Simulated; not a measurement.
# MnHg3 (Pm-3m): frozen displacement of one atom in Python

The task is a frozen displacement of one atom, for MnHg3 (Pm-3m).

All numbers are computed with an electronic-structure code, driven from Python. Level of theory: DFT with a functional composed in the script, plane waves, norm-conserving potentials.

### 1 The structure

The structure is cubic, space group Pm-3m (No. 221). Conventional cell: a = 4.418 Å, b = 4.418 Å, c = 4.418 Å, α = 90.00°, β = 90.00°, γ = 90.00°. Mn (site symmetry m-3m) has 12 Hg at 3.12 Å in its first shell of neighbours. Hg (site symmetry 4/mmm) is surrounded by 4 Mn at 3.12 Å and 8 Hg at 3.12 Å.

No structure file is read: the coordinates are typed or built in the script.

### 2 Script

File mnhg3.py:

```python
'''Frozen displacement of one atom in MnHg3.'''

import dft as az
from ase import Atoms
import numpy as np

atoms = Atoms(
    ['Mn', 'Hg', 'Hg', 'Hg'],
    scaled_positions=[
        (0.0, 0.0, 0.0),
        (0.5, 0.0, 0.5),
        (0.0, 0.5, 0.5),
        (0.5, 0.5, 0.0),
    ],
    cell=[
        (4.41785, 0.0, 0.0),
        (0.0, 4.41785, 0.0),
        (0.0, 0.0, 4.41785),
    ],
    pbc=True,
)
atoms.set_initial_magnetic_moments([4, 0.0, 0.0, 0.0])
mnhg3 = az.Crystal.from_ase(atoms)

inverse = np.linalg.inv(np.array(mnhg3.lattice.vectors))
home = np.array(mnhg3.sites[0].position)
values = np.linspace(-0.02, 0.02, 5)
energies, pulls = [], []
for shift in values:
    moved = mnhg3.move(0, to=home + shift * inverse[2])
    calculation = (
        moved.calculation()
        .kpoints(7, 7, 7, shift=0.5)
        .spin('collinear')
        .pseudopotentials('nc')
        .occupations(az.OccupationsMethod.GAUSSIAN, width=0.2)
        .mixing('anderson')
        .scf(extra_bands=16, lower_state_search='light')
        .functional(exchange='b88', correlation='lda')
        .forces()
    )
    rep = calculation.run(threads=1).report
    energies.append(rep['free_energy_ev'])
    pulls.append(rep['forces_ev_ang'][0][2])

# the force is minus the slope of the free energy
print('shift (A)   dE (eV)   force along z (eV/A)')
for shift, e, f in zip(values, energies, pulls):
    print(f'{shift:8.3f} {e - energies[2]:10.5f} {f:12.4f}')
print(f'stiffness from energies {2 * np.polyfit(values, energies, 2)[0]:.3f}, from forces {-np.polyfit(values, pulls, 1)[0]:.3f} eV/A^2')
```

### 3 The run

On the command line:

```
python mnhg3.py
```

What it wrote:

```text
DeckWarning: basis.ecutwfc = 1306.14654 eV, auto-derived from the records' recommended cutoffs: set by Mn (normal level)
shift (A)   dE (eV)   force along z (eV/A)
  -0.020    0.00017       0.0175
  -0.010    0.00004       0.0087
   0.000    0.00000       0.0000
   0.010    0.00004      -0.0087
   0.020    0.00017      -0.0175
stiffness from energies 0.872, from forces 0.874 eV/A^2
```

(Warnings from the package without file and line.)

Run time: 13 min. Hardware: 1 thread of Arm Neoverse V2, shared host; peak memory 1.3 GiB.

### 4 The engine's runs

The 5 runs, in the order started:

| run | shift of atom 1 from run 1 (Å) | energy from run 3 (meV/atom) | moment (μB/cell) | SCF cycles | CPU time (s) |
| --- | --- | --- | --- | --- | --- |
| 1 | 0.000 | 0.04 | 4.03 | 15 | 170 |
| 2 | 0.010 | 0.01 | 4.03 | 15 | 180 |
| 3 | 0.020 | 0.00 | 4.03 | 15 | 51 |
| 4 | 0.030 | 0.01 | 4.03 | 15 | 180 |
| 5 | 0.040 | 0.04 | 4.03 | 15 | 180 |

Energies are free energies F = E - TS of the smeared occupations. 

### 5 Results

```
                                    quantity          value
                               runs compared              5
                             range of energy  0.04 meV/atom
lowest point, shift of atom 1 from run 1 (Å)          0.020
```

What this shows: The curvature of the energy gives 0.872 eV/Å² and the slope of the force 0.874 eV/Å², a positive curvature. Reading the output:
- The mesh is modest for a metal, so energies can be off by several to tens of meV an atom and pressures by half a GPa or more; differences at equal mesh fare better.
- In a metal a curvature from energy changes of a few meV or less hangs on mesh and smearing, in size and even in sign.
- Spin-orbit coupling, which matters for elements this heavy, is left out.
- The structure comes from a database of computed cells and needn't be a stable or known phase.
- All periodic images of the atom move with it, so the curvature is one diagonal element of the zone-centre force constants and no normal mode; a positive value doesn't exclude soft modes in which several atoms move.
